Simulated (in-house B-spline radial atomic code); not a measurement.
# Hs⁹⁷⁺: binding energies from hole states

How tightly is each shell of Hs⁹⁷⁺ bound, and how much do the other electrons relax when one leaves?

Program: in-house B-spline radial atomic code version 1. Level of theory: Dirac-Hartree-Fock, average of configuration, Fermi nucleus, basis-set limit. These are calculated values, not measurements, unless marked.

**1. The system**

```
element       : hassium (Z = 108)
charge        : +97
electrons     : 11
configuration : [Ne] 3s1
Hamiltonian   : Dirac-Coulomb
nucleus       : Fermi, rms radius 5.967 fm
```

The outer shells:

[Ne] 3s1
```
[Ne] core
3s [↑ ]
```

The boxes draw the filling by Hund's rule, which heavy ions in jj coupling don't follow; these runs average over all states of the configuration.

Settings of the run:

```ini
Z = 108
electrons = 11.0
configuration = [Ne] 3s1
hamiltonian = dirac
method = hf
spin_polarised = False
nucleus = fermi
rms_radius = 5.966643181944908
mass_number = 269
atomic_mass = 269.133649
speed_of_light = 137.035999084
```

This reference run was done before. Its total energy is -27515.815806 hartree, and its levels are (the highest eight at most):

| orbital | occupation | energy (eV) | <r> (bohr) |
| --- | --- | --- | --- |
| 1s1/2 | 2 | -185826.9 | 0.01051 |
| 2s1/2 | 2 | -45707.6 | 0.04268 |
| 2p1/2 | 2 | -44823.5 | 0.03349 |
| 2p3/2 | 4 | -35736.4 | 0.04568 |
| 3s1/2 | 1 | -18485.0 | 0.1066 |

**2. The 1s hole**

Changes to the settings of step 1:

```diff
@@ -1,4 +1,4 @@
 Z = 108
-electrons = 11.0
-configuration = [Ne] 3s1
+electrons = 10.0
+configuration = 1s1 2s2 2p6 3s1
 hamiltonian = dirac
```

Results of the run (chosen fields of its result record, rounded):

```text
{
  "status": "converged",
  "iterations": 14,
  "energy [hartree]": {"total": -20688.5586467, "kinetic": 30814.7369334, "nuclear": -52433.0927089, "coulomb": 1065.60252686, "exact_exchange": -135.805398012},
  "breit [hartree]": {"gaunt": 20.93037, "retardation": -2.301951, "frequency_dependence": -0.7318022},
  "qed [hartree]": {"self_energy": 42.51452, "uehling": -14.04976, "wichmann_kroll": 0.8648078},
  "recoil [hartree]": 0.03222321,
  "total_with_corrections [hartree]": -20641.3002421,
  "orbitals [hartree, bohr; first row names the columns]": [
    ["name", "occ", "eps", "<r>"],
    ["1s1/2", 1.0, -6854.03, 0.01111],
    ["2s1/2", 2.0, -1709.0016, 0.042339],
    ["2p1/2", 2.0, -1685.296, 0.033022],
    ["2p3/2", 4.0, -1339.3764, 0.045239],
    ["3s1/2", 1.0, -758.6306, 0.10483]
  ],
  "sum_r [bohr^k]": {"-1": 485.8534, "1": 0.4476218, "2": 0.03024173},
  "energy_minus_base [hartree]": 6827.25716,
  "energy_minus_base_with_corrections [hartree]": 6780.11005
}
```

It took 0.58 s on 1 thread, shared host.

energy_minus_base is the energy less that of the reference run.

Radial density 4πr²n(r) and radial functions P(r) = rR(r):

| r (bohr) | 4πr²n | 1s1/2 | 3s1/2 |
| --- | --- | --- | --- |
| 0.000792 | 26.90 | 3.8392 | 0.4987 |
| 0.00109 | 37.82 | 4.5477 | 0.5760 |
| 0.00151 | 51.98 | 5.3310 | 0.6492 |
| 0.00209 | 68.67 | 6.1327 | 0.7023 |
| 0.00288 | 86.01 | 6.8719 | 0.7116 |
| 0.00398 | 101.1 | 7.4532 | 0.6424 |
| 0.00550 | 109.4 | 7.7163 | 0.4465 |
| 0.00760 | 108.3 | 7.4900 | 0.0716 |
| 0.0105 | 102.2 | 6.6460 | -0.5144 |
| 0.0145 | 105.6 | 5.2001 | -1.2689 |
| 0.0200 | 132.4 | 3.4091 | -1.9930 |
| 0.0277 | 169.7 | 1.7138 | -2.2802 |
| 0.0382 | 168.9 | 0.6197 | -1.6049 |
| 0.0528 | 109.8 | 0.2347 | 0.2189 |
| 0.0730 | 45.76 | 0.2864 | 2.4199 |
| 0.101 | 18.37 | 0.3589 | 3.4281 |
| 0.139 | 6.942 | 0.2631 | 2.5411 |
| 0.192 | 0.9915 | 0.1016 | 0.9833 |
| 0.266 | 0.02843 | 0.0172 | 0.1667 |
| 0.367 | 0.0001016 | 0.0010 | 0.0100 |

Clear maxima of the radial density (full grid of the record): 0.0065, 0.033 bohr.

**3. The 2s hole**

Changes to the settings of step 2:

```diff
@@ -2,3 +2,3 @@
 electrons = 10.0
-configuration = 1s1 2s2 2p6 3s1
+configuration = 1s2 2s1 2p6 3s1
 hamiltonian = dirac
```

Results of the run:

```text
{
  "status": "converged",
  "iterations": 16,
  "energy [hartree]": {"total": -25836.8115016, "kinetic": 38591.8186247, "nuclear": -65493.6367505, "coulomb": 1264.22944398, "exact_exchange": -199.222819845},
  "breit [hartree]": {"gaunt": 49.62889, "retardation": -3.916803, "frequency_dependence": -1.718232},
  "qed [hartree]": {"self_energy": 63.01857, "uehling": -21.17815, "wichmann_kroll": 1.314047},
  "recoil [hartree]": 0.03407782,
  "total_with_corrections [hartree]": -25749.629101,
  "orbitals [hartree, bohr; first row names the columns]": [
    ["name", "occ", "eps", "<r>"],
    ["1s1/2", 2.0, -6858.1535, 0.010507],
    ["2s1/2", 1.0, -1593.8452, 0.040019],
    ["2p1/2", 2.0, -1668.7841, 0.03334],
    ["2p3/2", 4.0, -1331.5354, 0.04548],
    ["3s1/2", 1.0, -797.94296, 0.10838]
  ],
  "sum_r [bohr^k]": {"-1": 606.9615, "1": 0.4180156, "2": 0.02847091},
  "energy_minus_base [hartree]": 1679.0043,
  "energy_minus_base_with_corrections [hartree]": 1671.78119
}
```

It took 0.57 s on 1 thread, shared host.

**4. The 2p1/2 hole**

In configurations, a minus sign after the shell means j = l − 1/2 and a plus sign j = l + 1/2; the count of electrons follows.

Changes to the settings of step 3:

```diff
@@ -2,3 +2,3 @@
 electrons = 10.0
-configuration = 1s2 2s1 2p6 3s1
+configuration = 1s2 2s2 2p-1 2p+4 3s1
 hamiltonian = dirac
```

Results of the run:

```text
{
  "status": "converged",
  "iterations": 7,
  "energy [hartree]": {"total": -25868.8898418, "kinetic": 38622.5509478, "nuclear": -65519.6316769, "coulomb": 1229.85844654, "exact_exchange": -201.667559277},
  "breit [hartree]": {"gaunt": 46.71804, "retardation": -3.773041, "frequency_dependence": -1.747586},
  "qed [hartree]": {"self_energy": 66.86088, "uehling": -22.45991, "wichmann_kroll": 1.3794},
  "recoil [hartree]": 0.03918426,
  "total_with_corrections [hartree]": -25781.8728657,
  "orbitals [hartree, bohr; first row names the columns]": [
    ["name", "occ", "eps", "<r>"],
    ["1s1/2", 2.0, -6866.839, 0.010496],
    ["2s1/2", 2.0, -1701.2827, 0.042503],
    ["2p1/2", 1.0, -1674.4544, 0.033276],
    ["2p3/2", 4.0, -1334.8278, 0.045403],
    ["3s1/2", 1.0, -690.68985, 0.10583]
  ],
  "sum_r [bohr^k]": {"-1": 607.2419, "1": 0.4267191, "2": 0.02918268},
  "energy_minus_base [hartree]": 1646.92596,
  "energy_minus_base_with_corrections [hartree]": 1639.53742
}
```

Wall time 0.29 s (1 thread, shared host).

**5. The 2p3/2 hole**

Changes to the settings of step 4:

```diff
@@ -2,3 +2,3 @@
 electrons = 10.0
-configuration = 1s2 2s2 2p-1 2p+4 3s1
+configuration = 1s2 2s2 2p-2 2p+3 3s1
 hamiltonian = dirac
```

Results of the run:

```text
{
  "status": "converged",
  "iterations": 7,
  "energy [hartree]": {"total": -26202.6680513, "kinetic": 40085.6663735, "nuclear": -67360.503513, "coulomb": 1281.46031507, "exact_exchange": -209.291226811},
  "breit [hartree]": {"gaunt": 50.11883, "retardation": -3.727063, "frequency_dependence": -1.191202},
  "qed [hartree]": {"self_energy": 67.34043, "uehling": -22.87372, "wichmann_kroll": 1.410219},
  "recoil [hartree]": 0.0366434,
  "total_with_corrections [hartree]": -26111.5539115,
  "orbitals [hartree, bohr; first row names the columns]": [
    ["name", "occ", "eps", "<r>"],
    ["1s1/2", 2.0, -6854.9898, 0.010503],
    ["2s1/2", 2.0, -1697.9654, 0.04256],
    ["2p1/2", 2.0, -1668.7467, 0.033366],
    ["2p3/2", 3.0, -1332.3767, 0.045482],
    ["3s1/2", 1.0, -689.96512, 0.10594]
  ],
  "sum_r [bohr^k]": {"-1": 624.295, "1": 0.4152492, "2": 0.02819558},
  "energy_minus_base [hartree]": 1313.14775,
  "energy_minus_base_with_corrections [hartree]": 1309.85638
}
```

Run time: 0.29 s. Hardware: 1 thread, shared host.

**6. The 3s hole**

Changes to the settings of step 5:

```diff
@@ -2,3 +2,3 @@
 electrons = 10.0
-configuration = 1s2 2s2 2p-2 2p+3 3s1
+configuration = 1s2 2s2 2p6
 hamiltonian = dirac
```

Results of the run:

```text
{
  "status": "converged",
  "iterations": 7,
  "energy [hartree]": {"total": -26836.5115615, "kinetic": 40421.0361381, "nuclear": -68416.7806893, "coulomb": 1393.4562365, "exact_exchange": -234.223246832},
  "breit [hartree]": {"gaunt": 52.76469, "retardation": -4.142483, "frequency_dependence": -1.671581},
  "qed [hartree]": {"self_energy": 66.55411, "uehling": -22.38663, "wichmann_kroll": 1.383491},
  "recoil [hartree]": 0.03620291,
  "total_with_corrections [hartree]": -26743.9737611,
  "orbitals [hartree, bohr; first row names the columns]": [
    ["name", "occ", "eps", "<r>"],
    ["1s1/2", 2.0, -6842.0662, 0.010505],
    ["2s1/2", 2.0, -1690.1629, 0.042655],
    ["2p1/2", 2.0, -1658.5775, 0.033458],
    ["2p3/2", 4.0, -1323.9164, 0.045629]
  ],
  "sum_r [bohr^k]": {"-1": 634.0612, "1": 0.3557528, "2": 0.0178247},
  "energy_minus_base [hartree]": 679.304245,
  "energy_minus_base_with_corrections [hartree]": 677.436528
}
```

It took 0.23 s on 1 thread, shared host.

**7. Results**

| hole | ΔSCF (eV) | with Breit, QED, recoil (eV) | −ε of the parent (eV) | −ε less ΔSCF (eV) |
| --- | --- | --- | --- | --- |
| 1s | 185779.1 | 184496.2 | 185826.9 | 47.81 |
| 2s | 45688.0 | 45491.5 | 45707.6 | 19.55 |
| 2p1/2 | 44815.1 | 44614.1 | 44823.5 | 8.40 |
| 2p3/2 | 35732.6 | 35643.0 | 35736.4 | 3.82 |
| 3s | 18484.8 | 18434.0 | 18485.0 | 0.23 |

**Reading.** Koopmans' values overshoot, as they freeze the orbitals; relaxation lowers the cost by 47.8 eV for 1s and 0.23 eV for 3s. The spin-orbit splitting of the 2p hole is 8971.08 eV with those corrections. Two partly filled shells share a symmetry and can mix in the average, which may lower the energy, in these hole states: 1s; 2s. Values are for the free ion, measured from the vacuum level.
